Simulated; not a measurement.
Wanted: the native input for a run.

```
Task                : single point
Functional          : PBEsol
Potentials or basis : all-electron LAPW, scalar-relativistic
Cutoff              : 272 eV (chosen from the basis error)
Basis error allowed : 0.001 eV/atom
k mesh              : 10 × 10 × 10
Occupations         : fermi-dirac, width 0.05 eV
Spin                : no spin polarisation
```

The system is Nb2Ru.

```
CELL_PARAMETERS angstrom
0.00000 2.32965 6.62219
1.64377 0.00000 6.62219
1.64377 2.32965 0.00000
ATOMIC_POSITIONS crystal
Ru 0.99647 0.00022 0.00112
Nb 0.65030 0.67343 0.34231
Nb 0.34988 0.33210 0.64900
```

The cell comes from a database or a generator and needn't be the stable form of this composition.

The cell isn't the ideal one: atoms moved at random, drawn with an rms of 0.05 Å.

The input as run:

input.yaml

```yaml
crystal:
  lattice:
    - [0.0, 2.329654, 6.622188]
    - [1.643766, 0.0, 6.622188]
    - [1.643766, 2.329654, 0.0]
  atoms:
    - { symbol: Ru, position: [-0.003526, 0.000221, 0.001118] }
    - { symbol: Nb, position: [0.650304, 0.673426, 0.342306] }
    - { symbol: Nb, position: [0.349876, 0.332099, 0.648997] }
kpoints:
  mp_grid: { grid: [10, 10, 10] }
scf:
  occupations: { method: fermi_dirac, width: 0.05 }
hamiltonian:
  xc: pbesol
  pseudopotentials: { kind: all_electron, lapw: { basis_error: 0.001 } }
output:
  forces: true
  stress: true
  eigenvalues: true
  populations: true
```

Potentials or basis: all-electron LAPW, scalar-relativistic.

Launch:

```console
$ dft run input.yaml --threads 2 --pin off --max-ram 8192MiB --backend cpu --events-out ev --progress --plain --runs-dir out
```

Results of the run:

```yaml
Pressure: -9.5 GPa
Largest_force: 0.347 eV/Å
Band_gap_on_the_k_mesh: none (metal or under the smearing width)
```

It took 8.7 min on 2 threads of Arm Neoverse V1, on a shared host, peak memory 2.3 GiB.
